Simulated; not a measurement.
# ZrGeSe: other elements on the same sites, part 3 of 3

The structure type of ZrGeSe is kept and its elements are changed: Se → As, Zr → Nb. Wanted are volume, gap and formation energy of each.

DFT PBEsol, scalar-relativistic, plane waves, PAW. The steps go on from the part before.

**5. The relaxation (NbGeAs)**

input.yaml

```yaml
crystal:
  lattice:
    - [3.557009234, 0.0, 0.0]
    - [0.0, 3.557009234, 0.0]
    - [0.0, 0.0, 7.9028495887]
  atoms:
    - { symbol: Nb, position: [0.0, 0.5, 0.2609912568] }
    - { symbol: Nb, position: [0.5, 0.0, 0.7390087432] }
    - { symbol: Ge, position: [0.0, 0.0, 0.0] }
    - { symbol: Ge, position: [0.5, 0.5, 0.0] }
    - { symbol: As, position: [0.0, 0.5, 0.6081488962] }
    - { symbol: As, position: [0.5, 0.0, 0.3918511038] }
basis:
  ecutwfc: 420
kpoints:
  mp_grid: { grid: [10, 10, 6] }
hamiltonian:
  xc: pbesol
scf:
  occupations: { method: gaussian, width: 0.1 }
output:
  forces: true
  stress: true
  eigenvalues: true
relax:
  adjacent_minimum: "off"
  f_tol: 0.01
  max_steps: 60
  cell: { stress_tol: 0.1 }
```

Started as:

```console
$ dft run input.yaml --threads 1 --pin off --max-ram 2560MiB --backend cpu --events-out ev --progress --plain --runs-dir out
```

What it wrote:

```text
Warning: RAYON_NUM_THREADS=1 ignored (pool sized by the plan → 1); use --threads N
Engine: dft, x86_64-unknown-linux-gnu
Pseudopotentials: kind: paw
Pseudopotential: Nb, paw, valence charge 13, recommended cutoff 420 eV (normal), Nb.paw
Pseudopotential: Ge, paw, valence charge 14, recommended cutoff 420 eV (normal), Ge.paw
Pseudopotential: As, paw, valence charge 15, recommended cutoff 420 eV (normal), As.paw
Functional definition: PBEsol
  exchange = pbesol_x
  correlation = pbesol_c
Crystal: 6 atoms, lattice volume = 99.989 Å³
Basis set: ecut = 420 eV, 1959 PW (Γ), exchange–correlation on 48×48×108 points (8 copies of the dense FFT grid, shifted against one another)
Bands: 51, of which v1, the nominal top of the filled ones, is band 42 counted from 1 (41 counted from 0)
Symmetry: 16 space group operations
Space group: P4/nmm (ITA 129), of the structure as read, at distance tolerance 4.6e-5 Å
k-points: 84 of 600
Non-local potential: Nb, projectors of the file, l = 0: 3, l = 1: 2, l = 2: 2, l = 3: 1
Non-local potential: Ge, projectors of the file, l = 0: 2, l = 1: 2, l = 2: 3, l = 3: 1
Non-local potential: As, projectors of the file, l = 0: 2, l = 1: 2, l = 2: 3, l = 3: 1
PAW form: soft (Blöchl's): semilocal exchange-correlation on the pseudo side does not see the compensation charge
PAW frozen core: Nb, regenerated for the run's functional, and the local potential with it (the file was generated under x = pbe(κ = 0.804, μ = 0.2195149727645171), c = pbe(β = 0.06672455060314922))
PAW frozen core: Ge, regenerated for the run's functional, and the local potential with it (the file was generated under x = pbe(κ = 0.804, μ = 0.2195149727645171), c = pbe(β = 0.06672455060314922))
PAW frozen core: As, regenerated for the run's functional, and the local potential with it (the file was generated under x = pbe(κ = 0.804, μ = 0.2195149727645171), c = pbe(β = 0.06672455060314922))
PAW one-centre angular grid: Nb, 590 points (default); XC on 64 Gauss nodes
PAW one-centre angular grid: Ge, 590 points (default); XC on 64 Gauss nodes
PAW one-centre angular grid: As, 590 points (default); XC on 64 Gauss nodes
Initial density: superposition of atomic densities (neutral atoms: chi_scale 0, normalization atom), corrected by the library's trained network
Initial wavefunctions: pseudopotential atomic-orbital guess
Functional: x = pbesol(κ = 0.804, μ = 0.12345679012345678), c = pbesol(β = 0.046)
SCF iter   1: F=—  HF=-27127.148338 eV  |F-HF|=—  |Δ(HF+E_count)|=         —  Δρ=4.88e-3  dr2=1.12e-2  ethr=1.77e-3  ⟨swp⟩=6.2  Hψ=16762  notcnv=0
preconditioner: auto → Kerker (q_TF=auto, 2.650 Å⁻¹)  [metal: Δε(μ)=0.033 eV  Ē_g=15.840 eV  σ=0.100 eV  W_gap=0.18  n_scr=38 (ndim 8)  ℏωp=25.7 eV  f_vac=0.000  D(μ)=1.71/eV (n_scr^D=4)]
SCF iter   2: F=—  HF=-27127.147439 eV  |F-HF|=—  |Δ(HF+E_count)|=   8.99e-4  Δρ=2.78e-3  dr2=3.78e-3  ethr=1.34e-5  ⟨swp⟩=2.9  Hψ=8902  notcnv=0
SCF iter   3: F=—  HF=-27127.148049 eV  |F-HF|=—  |Δ(HF+E_count)|=   6.10e-4  Δρ=9.81e-4  dr2=7.10e-4  ethr=4.51e-6  ⟨swp⟩=2.2  Hψ=5320  notcnv=0
SCF iter   4: F=—  HF=-27127.148021 eV  |F-HF|=—  |Δ(HF+E_count)|=   2.88e-5  Δρ=1.79e-4  dr2=3.99e-5  ethr=8.46e-7  ⟨swp⟩=2.0  Hψ=6081  notcnv=0
SCF iter   5: F=—  HF=-27127.148133 eV  |F-HF|=—  |Δ(HF+E_count)|=   1.13e-4  Δρ=5.85e-5  dr2=7.42e-6  ethr=4.76e-8  ⟨swp⟩=2.0  Hψ=7415  notcnv=0
SCF iter   6: F=—  HF=-27127.148131 eV  |F-HF|=—  |Δ(HF+E_count)|=   2.52e-6  Δρ=2.35e-5  dr2=1.14e-6  ethr=8.83e-9  ⟨swp⟩=2.0  Hψ=7429  notcnv=0
SCF iter   7: F=—  HF=-27127.148131 eV  |F-HF|=—  |Δ(HF+E_count)|=   7.86e-8  Δρ=4.99e-6  dr2=1.09e-7  ethr=1.36e-9  ⟨swp⟩=2.0  Hψ=6922  notcnv=0
SCF iter   8: F=-27127.148131 eV  HF=-27127.148131 eV  |F-HF|=7.35e-9  |Δ(HF+E_count)|=   1.97e-8  Δρ=1.73e-6  dr2=9.14e-9  ethr=1.19e-10  ⟨swp⟩=7.2  Hψ=13966  notcnv=0
SCF 1 converged in 8 iterations: F = -27127.148131 eV  dr2 = 9.14e-9
relax step   1: F+E_penalty+E_count = -27127.14813058 eV  Δ(F+E_penalty+E_count) = +0.000e0 eV  max|allowed force component| = 7.726e-2 eV/Å  Δτ_max = 0.0000 Å  P = -0.338 GPa  Ω = 99.989 Å³  (8 SCF iters, dr2 threshold 1.00e-7 eV, accepted)
Crystal: 6 atoms, lattice volume = 99.636 Å³
Basis set: ecut = 420 eV, 1951 PW (Γ), exchange–correlation on 48×48×108 points (8 copies of the dense FFT grid, shifted against one another)
Initial density: handed on by an earlier stage of this run
Initial wavefunctions: those handed on with the density
iter 1 solved again at ethr=8.33e-7 eV; its pass at ethr=3.10e-3 eV (dr2=6.99e-4 eV) is discarded
SCF iter   1: F=—  HF=-27127.148485 eV  |F-HF|=—  |Δ(HF+E_count)|=         —  Δρ=9.18e-4  dr2=7.46e-4  ethr=8.33e-7  ⟨swp⟩=2.0  Hψ=17024  notcnv=0
preconditioner: auto → Kerker (q_TF=auto, 2.652 Å⁻¹)  [metal: Δε(μ)=0.037 eV  Ē_g=15.895 eV  σ=0.100 eV  W_gap=0.20  n_scr=38 (ndim 8)  ℏωp=25.8 eV  f_vac=0.000  D(μ)=1.80/eV (n_scr^D=8)]
SCF iter   2: F=—  HF=-27127.148374 eV  |F-HF|=—  |Δ(HF+E_count)|=   1.11e-4  Δρ=5.50e-4  dr2=3.04e-4  ethr=8.33e-7  ⟨swp⟩=1.0  Hψ=4284  notcnv=0
SCF iter   3: F=—  HF=-27127.148416 eV  |F-HF|=—  |Δ(HF+E_count)|=   4.25e-5  Δρ=7.69e-5  dr2=1.87e-5  ethr=3.62e-7  ⟨swp⟩=2.9  Hψ=7618  notcnv=0
SCF iter   4: F=—  HF=-27127.148413 eV  |F-HF|=—  |Δ(HF+E_count)|=   3.52e-6  Δρ=3.91e-5  dr2=4.70e-6  ethr=2.23e-8  ⟨swp⟩=2.0  Hψ=6937  notcnv=0
SCF iter   5: F=—  HF=-27127.148412 eV  |F-HF|=—  |Δ(HF+E_count)|=   9.26e-7  Δρ=1.30e-5  dr2=7.80e-7  ethr=5.60e-9  ⟨swp⟩=2.9  Hψ=7726  notcnv=0
SCF iter   6: F=-27127.148412 eV  HF=-27127.148412 eV  |F-HF|=9.78e-8  |Δ(HF+E_count)|=   5.97e-8  Δρ=4.87e-6  dr2=5.75e-8  ethr=7.14e-10  ⟨swp⟩=5.0  Hψ=13702  notcnv=0
SCF 2 converged in 6 iterations: F = -27127.148412 eV  dr2 = 5.75e-8
relax step   2: F+E_penalty+E_count = -27127.14841170 eV  Δ(F+E_penalty+E_count) = -2.811e-4 eV  max|allowed force component| = 7.930e-2 eV/Å  Δτ_max = 0.0153 Å  P = +0.259 GPa  Ω = 99.636 Å³  energy of the carried Pulay correction = +6.710e-5 eV  (6 SCF iters, dr2 threshold 6.00e-7 eV, accepted)
Crystal: 6 atoms, lattice volume = 99.750 Å³
iter 1 solved again at ethr=6.74e-7 eV; its pass at ethr=3.10e-3 eV (dr2=5.66e-4 eV) is discarded
SCF iter   1: F=—  HF=-27127.149161 eV  |F-HF|=—  |Δ(HF+E_count)|=         —  Δρ=5.85e-4  dr2=5.57e-4  ethr=6.74e-7  ⟨swp⟩=2.0  Hψ=16907  notcnv=0
preconditioner: auto → Kerker (q_TF=auto, 2.651 Å⁻¹)  [metal: Δε(μ)=0.030 eV  Ē_g=15.901 eV  σ=0.100 eV  W_gap=0.17  n_scr=38 (ndim 8)  ℏωp=25.8 eV  f_vac=0.000  D(μ)=1.74/eV (n_scr^D=8)]
SCF iter   2: F=—  HF=-27127.149095 eV  |F-HF|=—  |Δ(HF+E_count)|=   6.66e-5  Δρ=3.47e-4  dr2=2.40e-4  ethr=6.63e-7  ⟨swp⟩=1.0  Hψ=4284  notcnv=0
SCF iter   3: F=—  HF=-27127.149164 eV  |F-HF|=—  |Δ(HF+E_count)|=   6.92e-5  Δρ=6.59e-5  dr2=1.99e-5  ethr=2.86e-7  ⟨swp⟩=2.2  Hψ=5587  notcnv=0
SCF iter   4: F=—  HF=-27127.149160 eV  |F-HF|=—  |Δ(HF+E_count)|=   3.67e-6  Δρ=3.75e-5  dr2=4.77e-6  ethr=2.37e-8  ⟨swp⟩=2.0  Hψ=7185  notcnv=0
iter 5 did not close the SCF: its close was put off for the readings that it lacked (scf_convergence_deferred on its scf_iter line)
SCF iter   5: F=-27127.149159 eV  HF=-27127.149159 eV  |F-HF|=2.51e-7  |Δ(HF+E_count)|=   9.47e-7  Δρ=1.34e-5  dr2=3.68e-7  ethr=5.67e-9  ⟨swp⟩=2.7  Hψ=7028  notcnv=0
SCF iter   6: F=-27127.149159 eV  HF=-27127.149159 eV  |F-HF|=7.30e-8  |Δ(HF+E_count)|=   1.05e-8  Δρ=4.63e-6  dr2=4.16e-8  ethr=4.38e-10  ⟨swp⟩=2.1  Hψ=15820  notcnv=0
SCF 3 converged in 6 iterations: F = -27127.149159 eV  dr2 = 4.16e-8
relax step   3: F+E_penalty+E_count = -27127.14915899 eV  Δ(F+E_penalty+E_count) = -7.473e-4 eV  max|allowed force component| = 6.222e-3 eV/Å  Δτ_max = 0.0091 Å  P = +0.030 GPa  Ω = 99.750 Å³  energy of the carried Pulay correction = +4.538e-5 eV  (6 SCF iters, dr2 threshold 3.93e-7 eV, accepted)
Initial wavefunctions: pseudopotential atomic-orbital guess (no wavefunctions were taken with the density)
iter 1 solved again at ethr=1.47e-8 eV; its pass at ethr=3.10e-3 eV (dr2=1.24e-5 eV) is discarded
SCF iter   1: F=—  HF=-27127.149003 eV  |F-HF|=—  |Δ(HF+E_count)|=         —  Δρ=5.75e-6  dr2=4.55e-8  ethr=1.47e-8  ⟨swp⟩=3.1  Hψ=27297  notcnv=0
preconditioner: auto → Kerker (q_TF=auto, 2.651 Å⁻¹)  [metal: Δε(μ)=0.030 eV  Ē_g=15.897 eV  σ=0.100 eV  W_gap=0.17  n_scr=38 (ndim 8)  ℏωp=25.8 eV  f_vac=0.000  D(μ)=1.74/eV (n_scr^D=8)]
SCF iter   2: F=—  HF=-27127.149118 eV  |F-HF|=—  |Δ(HF+E_count)|=   1.14e-4  Δρ=2.77e-6  dr2=2.00e-8  ethr=5.42e-11  ⟨swp⟩=2.0  Hψ=7714  notcnv=0
SCF iter   3: F=—  HF=-27127.149118 eV  |F-HF|=—  |Δ(HF+E_count)|=   1.33e-9  Δρ=1.61e-6  dr2=9.42e-9  ethr=2.38e-11  ⟨swp⟩=1.0  Hψ=4284  notcnv=0
SCF iter   4: F=—  HF=-27127.149118 eV  |F-HF|=—  |Δ(HF+E_count)|=   1.23e-9  Δρ=4.87e-7  dr2=7.23e-10  ethr=1.12e-11  ⟨swp⟩=2.0  Hψ=4977  notcnv=0
iter 5 did not close the SCF: its close was put off for the readings that it lacked (scf_convergence_deferred on its scf_iter line)
SCF iter   5: F=-27127.149118 eV  HF=-27127.149118 eV  |F-HF|=1.06e-10  |Δ(HF+E_count)|=  8.37e-11  Δρ=1.85e-7  dr2=6.67e-11  ethr=1.00e-12  ⟨swp⟩=2.0  Hψ=7521  notcnv=0
SCF iter   6: F=-27127.149118 eV  HF=-27127.149118 eV  |F-HF|=7.28e-12  |Δ(HF+E_count)|=  4.00e-11  Δρ=6.52e-8  dr2=8.59e-12  ethr=1.00e-12  ⟨swp⟩=2.3  Hψ=12534  notcnv=0
SCF 4 converged in 6 iterations: F = -27127.149118 eV  dr2 = 8.59e-12
relax step   4: F+E_penalty+E_count = -27127.14911783 eV  Δ(F+E_penalty+E_count) = +4.117e-5 eV  max|allowed force component| = 6.269e-3 eV/Å  Δτ_max = 0.0000 Å  P = +0.030 GPa  Ω = 99.750 Å³  stress off target by 8.64e-2 GPa  SCF on the basis re-selected at this cell (its energy is not comparable with the rows above)  (6 SCF iters)
basis re-selected at this cell: Δ(F+E_penalty+E_count) = +4.117e-5 eV, ΔP = +0.000 GPa vs the last step (what re-selecting the basis moved, of the pressure what is left beyond the Pulay correction that the steps carried, after the strain that the cell walked since its last selection, with what the two solves' SCF thresholds leave and, on support functions, any second-order correction that the steps lacked; it is no measure of the basis error at this ecutwfc). This SCF's stress stands 8.64e-2 GPa from its target on what of the cell is left free (relax.cell.stress_tol is 1.00e-1 GPa) and its largest allowed force component is 6.27e-3 eV/Å (relax.f_tol is 1.00e-2 eV/Å): within both
SCF converged after 6 iterations
Free energy (F): -27127.149118 eV
Harris-Foulkes:  -27127.149118 eV  (|F-HF|=7.28e-12)
Internal energy: -27127.140429 eV  (E = F + TS)
E sigma→0 (E₀):  -27127.144773 eV
Entropy (-TS):   -0.008689 eV (-1.448 meV/atom)
Fermi energy:    15.901201 eV
--- Per-component energies (eV) ---
  E_band       = -618.864932
  E_kinetic    = 1225.682961
  E_local      = -8274.093027  (includes V_loc(G=0)·N_el)
  E_nonlocal   = -249.977442
  E_hartree    = 3892.984621
  E_xc         = -661.203788
  E_vxc        = -719.714728  (∫ρ·V_xc dr)
  E_paw        = -13582.788727  (= ΣΔE_a)
  E_vpaw       = -386.732367  (= ΣTr[D̂ρ^β])
  E_aug_tail   = 0.000533  (compensation charges beyond the density's cutoff)
  E_ewald      = -9481.891707
  E_core_change = 4.146148  (= ΣΔE_core)
  E_smearing   = -0.008689  (= −TS)
  E_closure    = -0.000000  (closes the sum)
  Σ components = -27127.149118   (vs F -27127.149118, Δ=0.00e0)
--- Forces (eV/Å), atoms counted from 1 ---
  atom   1  Nb     0.00000000     0.00000000    -0.00000805
  atom   2  Nb     0.00000000     0.00000000     0.00000805
  atom   3  Ge     0.00000000     0.00000000    -0.00000000
  atom   4  Ge     0.00000000     0.00000000     0.00000000
  atom   5  As     0.00000000     0.00000000     0.00626899
  atom   6  As     0.00000000     0.00000000    -0.00626899
  max |Σ_I F_I| component: 4.16e-17 eV/Å
--- Stress (GPa, compression-positive) ---
        0.086361       0.000000       0.000000
        0.000000       0.086361       0.000000
        0.000000       0.000000      -0.082567
  P = ⅓ Tr σ = 0.0301 GPa (0.301 kbar)
--- Band table (eV; the first three rows and the last of 84) ---
  k-point 0: bands = ["-39.2548", "-39.2540", "-19.8587", "-19.8483", "-19.8431", "-19.8420", "-19.8420", "-19.8409", "-19.8371", "-19.8273", "-19.8270", "-19.8270", "-15.4218", "-15.3823", "-15.3569", "-15.3569", "-15.3540", "-15.3540", "-9.3045", "-9.1590", "-9.0178", "-8.9719", "-8.9719", "-8.8473", "-8.8354", "-8.8354", "-8.7827", "-8.7105", "1.9087", "3.3521", "5.0936", "10.9471", "11.1891", "11.7769", "12.3218", "12.3218", "13.2008", "13.6774", "13.6774", "15.4793", "15.4839", "15.4839", "15.9734", "16.4802", "16.5478", "16.6648", "17.9159", "17.9159", "19.8824", "19.9708", "19.9708"]
  k-point 1: bands = ["-39.2548", "-39.2540", "-19.8587", "-19.8483", "-19.8431", "-19.8420", "-19.8420", "-19.8409", "-19.8370", "-19.8273", "-19.8270", "-19.8270", "-15.4196", "-15.3845", "-15.3572", "-15.3572", "-15.3537", "-15.3537", "-9.3045", "-9.1590", "-9.0178", "-8.9719", "-8.9719", "-8.8473", "-8.8354", "-8.8354", "-8.7827", "-8.7105", "1.9743", "3.1868", "5.2326", "10.4061", "11.7927", "11.8313", "12.3620", "12.3620", "13.1504", "13.5456", "13.5456", "15.6036", "15.6701", "15.6701", "16.0685", "16.1058", "16.5541", "16.6580", "17.8384", "17.8384", "19.5819", "19.8997", "19.8997"]
  k-point 2: bands = ["-39.2546", "-39.2542", "-19.8587", "-19.8483", "-19.8431", "-19.8420", "-19.8420", "-19.8409", "-19.8371", "-19.8273", "-19.8270", "-19.8270", "-15.4140", "-15.3901", "-15.3578", "-15.3578", "-15.3531", "-15.3531", "-9.3045", "-9.1591", "-9.0178", "-8.9719", "-8.9719", "-8.8473", "-8.8354", "-8.8354", "-8.7827", "-8.7105", "2.1652", "2.8340", "5.4784", "9.9453", "11.8268", "12.4642", "12.4642", "12.5858", "13.0520", "13.2950", "13.2950", "15.3256", "15.9158", "16.0557", "16.0557", "16.2655", "16.5703", "16.6410", "17.6280", "17.6280", "18.9979", "19.7719", "19.7719"]
  k-point 83: bands = ["-39.2387", "-39.2387", "-19.8553", "-19.8553", "-19.8465", "-19.8465", "-19.8337", "-19.8337", "-19.8300", "-19.8300", "-19.8277", "-19.8277", "-15.4747", "-15.4747", "-15.4732", "-15.4732", "-15.3662", "-15.3662", "-9.1399", "-9.1399", "-8.9897", "-8.9897", "-8.9716", "-8.9716", "-8.8226", "-8.8226", "-8.7757", "-8.7757", "5.1426", "5.1426", "7.3348", "7.3348", "9.1414", "9.1414", "10.0874", "10.0874", "13.1810", "13.1810", "13.2913", "13.2913", "13.5581", "13.5581", "17.1310", "17.1310", "17.9082", "17.9082", "18.9755", "18.9755", "19.4214", "19.4214", "20.9634"]
--- Relaxed structure (3 steps of the walk, 3 accepted, 1 SCFs on fresh bases) ---
  F+E_penalty+E_count = -27127.14911783 eV   max|allowed force component| = 6.269e-3 eV/Å   (the final SCF, on the basis selected at the relaxed cell)
  cell:  # Å, volume = 99.7500 Å³
    - [3.5507919069042053, 7.379794164394976e-35, 0.0]
    - [7.379794164394976e-35, 3.5507919069042053, 0.0]
    - [0.0, 0.0, 7.911567148134005]
  atoms:
    - { symbol: Nb, position: [-3.3487897569884447e-36, 0.5, 0.26086762805163977] }
    - { symbol: Nb, position: [0.5, -7.57883997634228e-37, 0.7391323719483602] }
    - { symbol: Ge, position: [8.706853368169957e-36, 2.308902411397296e-36, 0.0] }
    - { symbol: Ge, position: [0.5, 0.5, 0.0] }
    - { symbol: As, position: [-5.252312355697666e-36, 0.5, 0.6089281419424564] }
    - { symbol: As, position: [0.5, -1.1808890195696104e-36, 0.39107185805754363] }
```

Run time: 56 s. Hardware: 1 thread of Intel Xeon 6975P-C (Granite Rapids), shared host; peak memory 0.64 GiB.

Step by step:

| step | E - E(step 1) (eV/cell) | largest force component (eV/Å) | pressure (GPa) | volume (Å³) |
| --- | --- | --- | --- | --- |
| 1 | 0.0000 | 0.0773 | -0.34 | 99.99 |
| 2 | -0.0003 | 0.0793 | 0.26 | 99.64 |
| 3 | -0.0010 | 0.0062 | 0.03 | 99.75 |
| 4 | -0.0010 | 0.0063 | 0.03 | 99.75 |

Step 1 is the start. Step 4 repeats the geometry before it on a plane-wave basis chosen anew for that cell, so its energy need not be comparable with the rows above.

|  | before | after | change |
| --- | --- | --- | --- |
| a (Å) | 3.557 | 3.551 | -0.2 % |
| b (Å) | 3.557 | 3.551 | -0.2 % |
| c (Å) | 7.903 | 7.912 | +0.1 % |
| volume (Å³/atom) | 16.66 | 16.63 | -0.2 % |
| shortest distance (Å) | 2.515 | 2.511 | -0.2 % |
| space group (0.01 Å) | P4/nmm | P4/nmm | same |

Forces and stress were held to the start's 16 operations: a distortion of lower symmetry was not tested.

**6. Side by side**

Lengths are those of the vectors of the cell that was run:

| swap | formula | volume (Å³/atom) | a (Å) | b (Å) | c (Å) | gap (eV) | space group | ΔH_f (eV/atom) |
| --- | --- | --- | --- | --- | --- | --- | --- | --- |
| none | ZrGeSe | 18.67 | 3.681 | 3.681 | 8.268 | metal | P4/nmm (129) | -1.141 |
| Se → As, Zr → Nb | NbGeAs | 16.63 | 3.551 | 3.551 | 7.912 | metal | P4/nmm (129) | -0.534 |

Lengths are those of the computed cell. ΔH_f is taken against the elements in their standard states, computed with the same functional; temperature and zero-point motion are left out.

**7. Results**

What follows sums up all 3 parts.

| quantity | value |
| --- | --- |
| Se → As, Zr → Nb (NbGeAs) | 16.63 Å³/atom, gap none (metal), ΔH_f -0.53 eV/atom |

**Reading.** The volume per atom moves by -10.9 % with Se → As, Zr → Nb. Both are metals at this level. ZrGeSe has the lowest formation energy in this structure (-1.14 eV/atom). A negative value alone does not show stability: other structures and competing compounds were not computed.
